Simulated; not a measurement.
# Ho4Pd: a trial structure relaxed

The task: take a trial cell of Ho4Pd to zero force and stress.

Computed with an electronic-structure code (DFT PBE, scalar-relativistic, plane waves, PAW; 4f electrons in the core of a trivalent norm-conserving potential, unless a step's input says otherwise).

### 1 Starting point

Symmetry: Pm-3m, No. 221, cubic system. The conventional cell has a = 4.663 Å, b = 4.663 Å, c = 4.663 Å, α = 90.00°, β = 90.00°, γ = 90.00°. Around Ho (site symmetry 4/mmm) lie 2 Pd at 2.33 Å. Ho (site symmetry m-3m) has 12 Ho at 3.30 Å as nearest neighbours. Pd (site symmetry m-3m) is surrounded by 6 Ho at 2.33 Å.

Structure file:

```xyz
5
Lattice="4.6630 0.0000 0.0000 0.0000 4.6630 0.0000 0.0000 0.0000 4.6630" Properties=species:S:1:pos:R:3 pbc="T T T"
Ho    0.0000    2.3315    2.3315
Ho    2.3315    2.3315    0.0000
Ho    2.3315    0.0000    2.3315
Ho    0.0000    0.0000    0.0000
Pd    2.3315    2.3315    2.3315
```

Recipe of the guess: species swapped into a database cell of Fe4N (Pm-3m, No. 221), with Ho on the Fe sites and Pd on the N sites. Lengths come from tabulated atomic sizes and are only a guess.

### 2 Probe: one point on a coarse mesh

input.yaml

```yaml
crystal:
  lattice:
    - [4.66300985, 0.0, 0.0]
    - [0.0, 4.66300985, 0.0]
    - [0.0, 0.0, 4.66300985]
  atoms:
    - { symbol: Ho, position: [0.0, 0.5, 0.5] }
    - { symbol: Ho, position: [0.5, 0.5, 0.0] }
    - { symbol: Ho, position: [0.5, 0.0, 0.5] }
    - { symbol: Ho, position: [0.0, 0.0, 0.0] }
    - { symbol: Pd, position: [0.5, 0.5, 0.5] }
basis:
  ecutwfc: 690
kpoints:
  mp_grid: { grid: [4, 4, 4] }
hamiltonian:
  xc: pbe
  pseudopotentials:
    kind: paw
    paw: { Ho: "pseudopotentials/pbe/nc/lanthanide_3plus/Ho.nc.paw" }
scf:
  occupations: { method: gaussian, width: 0.1 }
  lower_state_search: "off"
output:
  forces: true
  stress: true
  eigenvalues: true
```

On the command line:

```sh
dft run input.yaml --threads 1 --pin off --max-ram 2560MiB --backend cpu --events-out ev --progress --plain --runs-dir out
```

The log of the run, shortened:

```text
[...]
SCF converged after 9 iterations
Free energy (F): -11772.314921 eV
[...]
E sigma→0 (E₀):  -11772.292456 eV
Entropy (-TS):   -0.044931 eV (-8.986 meV/atom)
Fermi energy:    16.344926 eV
[...]
--- Forces (eV/Å), atoms counted from 1 ---
  atom   1  Ho     0.00000000    -0.00000000    -0.00000000
  atom   2  Ho     0.00000000    -0.00000000     0.00000000
  atom   3  Ho     0.00000000    -0.00000000    -0.00000000
  atom   4  Ho     0.00000000    -0.00000000     0.00000000
  atom   5  Pd     0.00000000     0.00000000    -0.00000000
[...]
--- Stress (GPa, compression-positive) ---
       51.152210       0.000000       0.000000
        0.000000      51.152210       0.000000
        0.000000       0.000000      51.152210
  P = ⅓ Tr σ = 51.1522 GPa (511.522 kbar)
--- Band table (eV; the first three rows and the last of 10) ---
[...]
```

Wall time 5.3 s (1 thread of Arm Neoverse V1, shared host); peak memory 0.37 GiB.

The probe gives pressure 51.2 GPa, largest force 0.00 eV/Å, gap on this mesh none (metal). A guess like this is first relaxed loosely on the coarse mesh.

### 3 Rough relaxation on the coarse mesh

input.yaml: that of step 2 with these lines changed.

```diff
@@ -27 +27,6 @@
   eigenvalues: true
+relax:
+  adjacent_minimum: "off"
+  f_tol: 0.04
+  max_steps: 70
+  cell: { stress_tol: 0.4 }
```

On the command line:

```sh
dft run input.yaml --threads 1 --pin off --max-ram 2560MiB --backend cpu --events-out ev --progress --plain --runs-dir out
```

The log of the run:

```text
Warning: RAYON_NUM_THREADS=1 ignored (pool sized by the plan → 1); use --threads N
Ho: read from a norm-conserving record beside PAW files; such a site has no one-centre terms, and under a hybrid no exact exchange with its core (scaled_semilocal), whatever hamiltonian.pseudopotentials.frozen_core_exchange says
Engine: dft, aarch64-unknown-linux-gnu
Pseudopotentials: kind: paw
Pseudopotential: Ho, nc, valence charge 11, recommended cutoff 680.284656 eV (normal), <dir>
Pseudopotential: Pd, paw, valence charge 18, recommended cutoff 420 eV (normal), Pd.paw
Functional definition: PBE
  parameter kappa = 0.804
  parameter beta = 0.06672455060314922
  exchange = pbe_x(kappa = kappa, mu = beta*pi^2/3)
  correlation = pbe_c(beta = beta)
Crystal: 5 atoms, lattice volume = 101.391 Å³
Basis set: ecut = 690 eV, 4139 PW (Γ), exchange–correlation on 80×80×80 points (8 copies of the dense FFT grid, shifted against one another)
Bands: 38, of which v1, the nominal top of the filled ones, is band 31 counted from 1 (30 counted from 0)
Symmetry: 48 space group operations
Space group: Pm-3m (ITA 221), of the structure as read, at distance tolerance 4.7e-5 Å
k-points: 10 of 64
Non-local potential: Ho, projectors of the file, l = 0: 2, l = 1: 2, l = 2: 2, l = 3: 1
Non-local potential: Pd, projectors of the file, l = 0: 2, l = 1: 2, l = 2: 2, l = 3: 1
PAW form: soft (Blöchl's): semilocal exchange-correlation on the pseudo side does not see the compensation charge
PAW one-centre angular grid: Pd, 590 points (default); XC on 64 Gauss nodes
Initial density: superposition of atomic densities (chi_scale 0.1, normalization cell, long waves kept (reshape's long-wave potential 0.00 eV rms))
Initial wavefunctions: pseudopotential atomic-orbital guess
Functional: x = pbe(κ = 0.804, μ = 0.2195149727645171), c = pbe(β = 0.06672455060314922)
SCF iter   1: F=—  HF=-11792.133102 eV  |F-HF|=—  |Δ(HF+E_count)|=         —  Δρ=3.03e-1  dr2=1.74e2  ethr=3.10e-3  ⟨swp⟩=6.1  Hψ=1363  notcnv=0
preconditioner: auto → Kerker (q_TF=auto, 2.514 Å⁻¹)  [metal: Δε(μ)=0.019 eV  Ē_g=3.874 eV  σ=0.100 eV  W_gap=0.11  n_scr=26 (ndim 8)  ℏωp=17.3 eV  f_vac=0.000  D(μ)=6.68/eV (n_scr^D=80)]
SCF iter   2: F=—  HF=-11773.995546 eV  |F-HF|=—  |Δ(HF+E_count)|=    1.81e1  Δρ=6.44e-2  dr2=1.04e1  ethr=3.10e-3  ⟨swp⟩=4.3  Hψ=1016  notcnv=0  defer=15
SCF iter   3: F=—  HF=-11772.690275 eV  |F-HF|=—  |Δ(HF+E_count)|=    1.31e0  Δρ=2.57e-2  dr2=1.95e0  ethr=3.10e-3  ⟨swp⟩=3.6  Hψ=667  notcnv=0  defer=13
SCF iter   4: F=—  HF=-11772.324691 eV  |F-HF|=—  |Δ(HF+E_count)|=   3.66e-1  Δρ=5.98e-3  dr2=6.51e-2  ethr=3.10e-3  ⟨swp⟩=3.4  Hψ=659  notcnv=0  defer=17
SCF iter   5: F=—  HF=-11772.315992 eV  |F-HF|=—  |Δ(HF+E_count)|=   8.70e-3  Δρ=1.45e-3  dr2=3.48e-3  ethr=1.05e-4  ⟨swp⟩=2.1  Hψ=568  notcnv=0  defer=16
SCF iter   6: F=—  HF=-11772.314959 eV  |F-HF|=—  |Δ(HF+E_count)|=   1.03e-3  Δρ=3.11e-4  dr2=2.08e-4  ethr=5.61e-6  ⟨swp⟩=2.0  Hψ=588  notcnv=0  defer=16
SCF iter   7: F=—  HF=-11772.314918 eV  |F-HF|=—  |Δ(HF+E_count)|=   4.15e-5  Δρ=6.92e-5  dr2=1.07e-5  ethr=3.35e-7  ⟨swp⟩=2.0  Hψ=450  notcnv=0  defer=16
SCF iter   8: F=—  HF=-11772.314921 eV  |F-HF|=—  |Δ(HF+E_count)|=   3.14e-6  Δρ=1.51e-5  dr2=2.40e-7  ethr=1.73e-8  ⟨swp⟩=2.5  Hψ=602  notcnv=0  defer=16
SCF iter   9: F=-11772.314921 eV  HF=-11772.314921 eV  |F-HF|=2.04e-10  |Δ(HF+E_count)|=   1.25e-8  Δρ=2.12e-6  dr2=2.40e-9  ethr=1.61e-10  ⟨swp⟩=15.5  Hψ=2244  notcnv=0
SCF 1 converged in 9 iterations: F = -11772.314921 eV  dr2 = 2.40e-9
relax step   1: F+E_penalty+E_count = -11772.31492088 eV  Δ(F+E_penalty+E_count) = +0.000e0 eV  max|allowed force component| = 2.672e-29 eV/Å  Δτ_max = 0.0000 Å  P = +51.152 GPa  Ω = 101.391 Å³  (9 SCF iters, dr2 threshold 1.00e-7 eV, accepted)
Crystal: 5 atoms, lattice volume = 116.954 Å³
Basis set: ecut = 690 eV, 4801 PW (Γ), exchange–correlation on 80×80×80 points (8 copies of the dense FFT grid, shifted against one another)
Initial density: handed on by an earlier stage of this run
Initial wavefunctions: those handed on with the density
SCF iter   1: F=—  HF=-11776.429216 eV  |F-HF|=—  |Δ(HF+E_count)|=         —  Δρ=2.29e-2  dr2=1.99e0  ethr=3.10e-3  ⟨swp⟩=11.2  Hψ=1968  notcnv=0
preconditioner: auto → Kerker (q_TF=auto, 2.454 Å⁻¹)  [metal: Δε(μ)=0.031 eV  Ē_g=5.277 eV  σ=0.100 eV  W_gap=0.17  n_scr=26 (ndim 8)  ℏωp=16.1 eV  f_vac=0.000  D(μ)=6.98/eV (n_scr^D=80)]
SCF iter   2: F=—  HF=-11776.114632 eV  |F-HF|=—  |Δ(HF+E_count)|=   3.15e-1  Δρ=1.09e-2  dr2=2.40e-1  ethr=3.10e-3  ⟨swp⟩=2.4  Hψ=622  notcnv=0  defer=10
SCF iter   3: F=—  HF=-11776.064367 eV  |F-HF|=—  |Δ(HF+E_count)|=   5.03e-2  Δρ=3.97e-3  dr2=5.24e-2  ethr=3.88e-4  ⟨swp⟩=2.1  Hψ=591  notcnv=0  defer=13
SCF iter   4: F=—  HF=-11776.052591 eV  |F-HF|=—  |Δ(HF+E_count)|=   1.18e-2  Δρ=7.97e-4  dr2=6.34e-4  ethr=8.45e-5  ⟨swp⟩=2.2  Hψ=486  notcnv=0  defer=13
SCF iter   5: F=—  HF=-11776.052607 eV  |F-HF|=—  |Δ(HF+E_count)|=   1.64e-5  Δρ=1.31e-4  dr2=1.63e-5  ethr=1.02e-6  ⟨swp⟩=2.4  Hψ=771  notcnv=0  defer=13
SCF iter   6: F=—  HF=-11776.052599 eV  |F-HF|=—  |Δ(HF+E_count)|=   8.45e-6  Δρ=3.79e-5  dr2=2.49e-6  ethr=2.63e-8  ⟨swp⟩=2.4  Hψ=632  notcnv=0  defer=13
SCF iter   7: F=-11776.052599 eV  HF=-11776.052599 eV  |F-HF|=2.30e-8  |Δ(HF+E_count)|=   1.53e-7  Δρ=7.46e-6  dr2=8.16e-8  ethr=8.06e-10  ⟨swp⟩=13.1  Hψ=2053  notcnv=0
SCF 2 converged in 7 iterations: F = -11776.052599 eV  dr2 = 8.16e-8
relax step   2: F+E_penalty+E_count = -11776.05259850 eV  Δ(F+E_penalty+E_count) = -3.738e0 eV  max|allowed force component| = 3.787e-29 eV/Å  Δτ_max = 0.0000 Å  P = +28.067 GPa  Ω = 116.954 Å³  energy of the carried Pulay correction = -1.488e-3 eV  (7 SCF iters, dr2 threshold 5.00e-7 eV, accepted)
Crystal: 5 atoms, lattice volume = 134.033 Å³
Basis set: ecut = 690 eV, 5497 PW (Γ), exchange–correlation on 80×80×80 points (8 copies of the dense FFT grid, shifted against one another)
iter 1 solved again at ethr=2.24e-3 eV; its pass at ethr=3.10e-3 eV (dr2=1.39e0 eV) is discarded
SCF iter   1: F=—  HF=-11778.386381 eV  |F-HF|=—  |Δ(HF+E_count)|=         —  Δρ=1.99e-2  dr2=1.42e0  ethr=2.24e-3  ⟨swp⟩=1.0  Hψ=2321  notcnv=0
preconditioner: auto → Kerker (q_TF=auto, 2.399 Å⁻¹)  [metal: Δε(μ)=0.007 eV  Ē_g=4.729 eV  σ=0.100 eV  W_gap=0.04  n_scr=26 (ndim 8)  ℏωp=15.0 eV  f_vac=0.000  D(μ)=6.16/eV (n_scr^D=56)]
SCF iter   2: F=—  HF=-11778.151639 eV  |F-HF|=—  |Δ(HF+E_count)|=   2.35e-1  Δρ=9.17e-3  dr2=1.17e-1  ethr=2.24e-3  ⟨swp⟩=2.4  Hψ=564  notcnv=0
preconditioner: auto → Resta (q_TF=auto, 2.399 Å⁻¹)  ε∞=12.5  [insulator: Δε(μ)=0.147 eV  Ē_g=4.443 eV  σ=0.100 eV  W_gap=0.60  n_scr=26 (ndim 8)  ℏωp=15.0 eV  f_vac=0.000  D(μ)=4.98/eV (n_scr^D=32)  ε∞_Penn≈12.5]
SCF iter   3: F=—  HF=-11778.123205 eV  |F-HF|=—  |Δ(HF+E_count)|=   2.84e-2  Δρ=3.78e-3  dr2=3.34e-2  ethr=1.89e-4  ⟨swp⟩=2.0  Hψ=655  notcnv=0  defer=2
SCF iter   4: F=—  HF=-11778.115679 eV  |F-HF|=—  |Δ(HF+E_count)|=   7.53e-3  Δρ=5.19e-4  dr2=4.69e-4  ethr=5.39e-5  ⟨swp⟩=2.2  Hψ=670  notcnv=0  defer=2
SCF iter   5: F=—  HF=-11778.115672 eV  |F-HF|=—  |Δ(HF+E_count)|=   7.74e-6  Δρ=2.58e-4  dr2=8.54e-5  ethr=7.56e-7  ⟨swp⟩=2.2  Hψ=675  notcnv=0  defer=2
SCF iter   6: F=—  HF=-11778.115642 eV  |F-HF|=—  |Δ(HF+E_count)|=   3.02e-5  Δρ=2.91e-5  dr2=2.69e-6  ethr=1.38e-7  ⟨swp⟩=2.2  Hψ=680  notcnv=0  defer=4
SCF iter   7: F=-11778.115641 eV  HF=-11778.115641 eV  |F-HF|=5.32e-8  |Δ(HF+E_count)|=   3.83e-7  Δρ=6.95e-6  dr2=7.92e-8  ethr=8.06e-10  ⟨swp⟩=12.0  Hψ=2004  notcnv=0
SCF 3 converged in 7 iterations: F = -11778.115641 eV  dr2 = 7.92e-8
relax step   3: F+E_penalty+E_count = -11778.11564108 eV  Δ(F+E_penalty+E_count) = -2.063e0 eV  max|allowed force component| = 3.208e-30 eV/Å  Δτ_max = 0.0000 Å  P = +11.910 GPa  Ω = 134.033 Å³  energy of the carried Pulay correction = -2.897e-3 eV  (7 SCF iters, dr2 threshold 5.00e-7 eV, accepted)
[... 13 lines left out ...]
relax step   4: F+E_penalty+E_count = -11778.79654930 eV  Δ(F+E_penalty+E_count) = -6.809e-1 eV  max|allowed force component| = 2.635e-29 eV/Å  Δτ_max = 0.0000 Å  P = +2.370 GPa  Ω = 150.144 Å³  energy of the carried Pulay correction = -4.055e-3 eV  (7 SCF iters, dr2 threshold 5.00e-7 eV, accepted)
[... 12 lines left out ...]
relax step   5: F+E_penalty+E_count = -11778.83421554 eV  Δ(F+E_penalty+E_count) = -3.767e-2 eV  max|allowed force component| = 2.682e-29 eV/Å  Δτ_max = 0.0000 Å  P = -0.349 GPa  Ω = 156.410 Å³  energy of the carried Pulay correction = -4.467e-3 eV  (7 SCF iters, dr2 threshold 5.00e-7 eV, accepted)
[... 12 lines left out ...]
relax step   6: F+E_penalty+E_count = -11778.98894962 eV  Δ(F+E_penalty+E_count) = -1.547e-1 eV  max|allowed force component| = 1.254e-28 eV/Å  Δτ_max = 0.0000 Å  P = +0.953 GPa  Ω = 156.410 Å³  stress off target by 9.53e-1 GPa  SCF on the basis re-selected at this cell (its energy is not comparable with the rows above)  (7 SCF iters)
[... 12 lines left out ...]
relax step   7: F+E_penalty+E_count = -11778.99688972 eV  Δ(F+E_penalty+E_count) = -7.940e-3 eV  max|allowed force component| = 7.205e-29 eV/Å  Δτ_max = 0.0000 Å  P = +0.122 GPa  Ω = 158.840 Å³  energy of the carried Pulay correction = -1.325e-4 eV  (6 SCF iters, dr2 threshold 5.00e-7 eV, accepted)
iter 1 solved again at ethr=2.53e-7 eV; its pass at ethr=3.10e-3 eV (dr2=1.57e-4 eV) is discarded
SCF iter   1: F=—  HF=-11778.996778 eV  |F-HF|=—  |Δ(HF+E_count)|=         —  Δρ=1.82e-5  dr2=9.23e-8  ethr=2.53e-7  ⟨swp⟩=4.7  Hψ=2923  notcnv=0
eigensolver tolerance schedule: the retry pair's looser diagonalisation over-reported the residual by 1700.62 of it (diagonalisation noise at 0.16 of the residual, at the tolerance the schedule requests for it); recorded, not acted on — ethr = c·dr2/N_el stays at c = 1.0e-1
preconditioner: auto → Kerker (q_TF=auto, 2.332 Å⁻¹)  [metal: Δε(μ)=0.106 eV  Ē_g=3.835 eV  σ=0.100 eV  W_gap=0.47  n_scr=32 (ndim 8)  ℏωp=13.8 eV  f_vac=0.000  D(μ)=4.56/eV (n_scr^D=26)]
SCF iter   2: F=—  HF=-11778.997026 eV  |F-HF|=—  |Δ(HF+E_count)|=   2.47e-4  Δρ=9.50e-6  dr2=3.60e-8  ethr=1.49e-10  ⟨swp⟩=4.3  Hψ=979  notcnv=0
SCF iter   3: F=—  HF=-11778.997026 eV  |F-HF|=—  |Δ(HF+E_count)|=   7.18e-7  Δρ=2.04e-6  dr2=1.09e-8  ethr=5.81e-11  ⟨swp⟩=2.4  Hψ=584  notcnv=0
SCF iter   4: F=-11778.997026 eV  HF=-11778.997026 eV  |F-HF|=1.13e-8  |Δ(HF+E_count)|=   1.46e-8  Δρ=1.54e-6  dr2=2.63e-9  ethr=5.16e-12  ⟨swp⟩=8.1  Hψ=1888  notcnv=0
SCF 8 converged in 4 iterations: F = -11778.997026 eV  dr2 = 2.63e-9
relax step   8: F+E_penalty+E_count = -11778.99702642 eV  Δ(F+E_penalty+E_count) = -1.367e-4 eV  max|allowed force component| = 8.588e-29 eV/Å  Δτ_max = 0.0000 Å  P = +0.123 GPa  Ω = 158.840 Å³  stress off target by 1.23e-1 GPa  SCF on the basis re-selected at this cell (its energy is not comparable with the rows above)  (4 SCF iters)
basis re-selected at this cell: Δ(F+E_penalty+E_count) = -1.367e-4 eV, ΔP = +0.000 GPa vs the last step (what re-selecting the basis moved, of the pressure what is left beyond the Pulay correction that the steps carried, after the strain that the cell walked since its last selection, with what the two solves' SCF thresholds leave and, on support functions, any second-order correction that the steps lacked; it is no measure of the basis error at this ecutwfc). This SCF's stress stands 1.23e-1 GPa from its target on what of the cell is left free (relax.cell.stress_tol is 4.00e-1 GPa) and its largest allowed force component is 8.59e-29 eV/Å (relax.f_tol is 4.00e-2 eV/Å): within both
SCF converged after 4 iterations
Free energy (F): -11778.997026 eV
Harris-Foulkes:  -11778.997026 eV  (|F-HF|=1.13e-8)
Internal energy: -11778.974220 eV  (E = F + TS)
E sigma→0 (E₀):  -11778.985623 eV
Entropy (-TS):   -0.022806 eV (-4.561 meV/atom)
Fermi energy:    9.831792 eV
--- Per-component energies (eV) ---
  E_band       = -916.077618
  E_kinetic    = 1690.930441
  E_local      = -6221.081154  (includes V_loc(G=0)·N_el)
  E_nonlocal   = 271.670584
  E_hartree    = 2348.781995
  E_xc         = -1372.842932
  E_vxc        = -1024.144099  (∫ρ·V_xc dr)
  E_paw        = -3750.473694  (= ΣΔE_a)
  E_vpaw       = -331.020771  (= ΣTr[D̂ρ^β])
  E_aug_tail   = 0.000018  (compensation charges beyond the density's cutoff)
  E_ewald      = -4745.959478
  E_smearing   = -0.022806  (= −TS)
  E_closure    = 0.000000  (closes the sum)
  Σ components = -11778.997026   (vs F -11778.997026, Δ=0.00e0)
--- Forces (eV/Å), atoms counted from 1 ---
  atom   1  Ho     0.00000000    -0.00000000    -0.00000000
  atom   2  Ho     0.00000000     0.00000000     0.00000000
  atom   3  Ho     0.00000000    -0.00000000     0.00000000
  atom   4  Ho     0.00000000    -0.00000000     0.00000000
  atom   5  Pd    -0.00000000     0.00000000     0.00000000
  max |Σ_I F_I| component: 2.37e-29 eV/Å
--- Stress (GPa, compression-positive) ---
        0.122785       0.000000      -0.000000
        0.000000       0.122785       0.000000
       -0.000000       0.000000       0.122785
  P = ⅓ Tr σ = 0.1228 GPa (1.228 kbar)
--- Band table (eV; the first three rows and the last of 10) ---
  k-point 0: bands = ["-75.6973", "-41.4402", "-41.4402", "-41.4402", "-40.2398", "-39.7334", "-39.7184", "-39.7184", "-14.9975", "-14.9975", "-14.9975", "-14.6113", "-14.6113", "-14.6113", "-14.5254", "-14.5254", "-14.5254", "-14.4327", "-14.4327", "-14.4327", "4.2558", "5.1551", "5.1551", "5.3585", "5.3585", "5.3585", "7.2114", "8.3234", "8.3234", "9.9055", "9.9055", "9.9055", "10.8334", "10.8334", "10.8334", "12.2074", "12.2074", "12.2074"]
  k-point 1: bands = ["-75.6973", "-41.4453", "-41.4402", "-41.4402", "-40.2398", "-39.7303", "-39.7184", "-39.7149", "-14.9922", "-14.9922", "-14.9894", "-14.6041", "-14.6026", "-14.6026", "-14.5294", "-14.5294", "-14.5267", "-14.4783", "-14.4444", "-14.4444", "4.6392", "5.1648", "5.3775", "5.4611", "5.4954", "5.4954", "7.3150", "8.2632", "8.6728", "9.8408", "9.8408", "9.9701", "10.5137", "10.6137", "10.6137", "11.8764", "12.1882", "12.1882"]
  k-point 2: bands = ["-75.6973", "-41.4504", "-41.4402", "-41.4402", "-40.2397", "-39.7285", "-39.7184", "-39.7102", "-14.9868", "-14.9868", "-14.9811", "-14.5929", "-14.5929", "-14.5626", "-14.5581", "-14.5328", "-14.5328", "-14.5279", "-14.4579", "-14.4579", "5.0126", "5.1741", "5.3967", "5.6479", "5.6479", "6.4162", "6.4878", "8.7047", "9.1905", "9.6374", "9.6374", "10.0530", "10.5788", "10.5914", "10.5914", "11.4820", "11.5622", "11.5856"]
  k-point 9: bands = ["-75.6973", "-41.4504", "-41.4504", "-41.4504", "-40.2396", "-39.7102", "-39.7102", "-39.7102", "-15.0093", "-15.0093", "-15.0093", "-14.7196", "-14.5937", "-14.5937", "-14.5937", "-14.4823", "-14.4823", "-14.4618", "-14.4618", "-14.4618", "5.9285", "5.9285", "5.9285", "6.2405", "6.2405", "7.3640", "7.3640", "7.3640", "7.7109", "8.5442", "10.2159", "10.2159", "10.2159", "10.7994", "10.7994", "10.7994", "11.2464", "11.2464"]
--- Relaxed structure (6 steps of the walk, 6 accepted, 2 SCFs on fresh bases) ---
  F+E_penalty+E_count = -11778.99702642 eV   max|allowed force component| = 8.588e-29 eV/Å   (the final SCF, on the basis selected at the relaxed cell)
  cell:  # Å, volume = 158.8395 Å³
    - [5.415678038415492, 2.441517439915902e-33, -1.3481509610710653e-33]
    - [-1.2638915260041205e-34, 5.415678038415493, -1.2839532962581571e-33]
    - [-2.3753135980775913e-33, -7.703719777548943e-34, 5.415678038415493]
  atoms:
    - { symbol: Ho, position: [-3.0116254585934014e-36, 0.49999999999999994, 0.49999999999999994] }
    - { symbol: Ho, position: [0.49999999999999994, 0.49999999999999994, 6.453483126133353e-38] }
    - { symbol: Ho, position: [0.49999999999999994, 7.26016851600486e-37, 0.49999999999999994] }
    - { symbol: Ho, position: [2.0436029897316583e-36, 1.9091554246321387e-36, 1.1831385730410236e-37] }
    - { symbol: Pd, position: [0.49999999999999994, 0.49999999999999994, 0.49999999999999994] }
```

Wall time 51 s (1 thread of Arm Neoverse V1, shared host); peak memory 0.47 GiB.

The steps of the relaxation:

```
step  energy from step 1 (eV/cell)  largest force component (eV/Å)  pressure (GPa)  volume (Å³)
   1                        0.0000                          0.0000           51.15       101.39
   2                       -3.7377                          0.0000           28.07       116.95
   3                       -5.8007                          0.0000           11.91       134.03
   4                       -6.4816                          0.0000            2.37       150.14
   5                       -6.5193                          0.0000           -0.35       156.41
   6                       -6.6740                          0.0000            0.95       156.41
   7                       -6.6820                          0.0000            0.12       158.84
   8                       -6.6821                          0.0000            0.12       158.84
```

Step 1 is the start. Steps 6, 8 each repeat the geometry before them on a plane-wave basis chosen anew, so the energy can jump there without any move.

|  | before | after | change |
| --- | --- | --- | --- |
| a (Å) | 4.663 | 5.416 | +16.1 % |
| b (Å) | 4.663 | 5.416 | +16.1 % |
| c (Å) | 4.663 | 5.416 | +16.1 % |
| volume (Å³/atom) | 20.28 | 31.77 | +56.7 % |
| shortest distance (Å) | 2.332 | 2.708 | +16.1 % |
| space group (0.01 Å) | Pm-3m | Pm-3m | same |

Forces and stress were held to the start's 48 operations: a distortion of lower symmetry was not tested.

(Continued in part 2 of 2.)
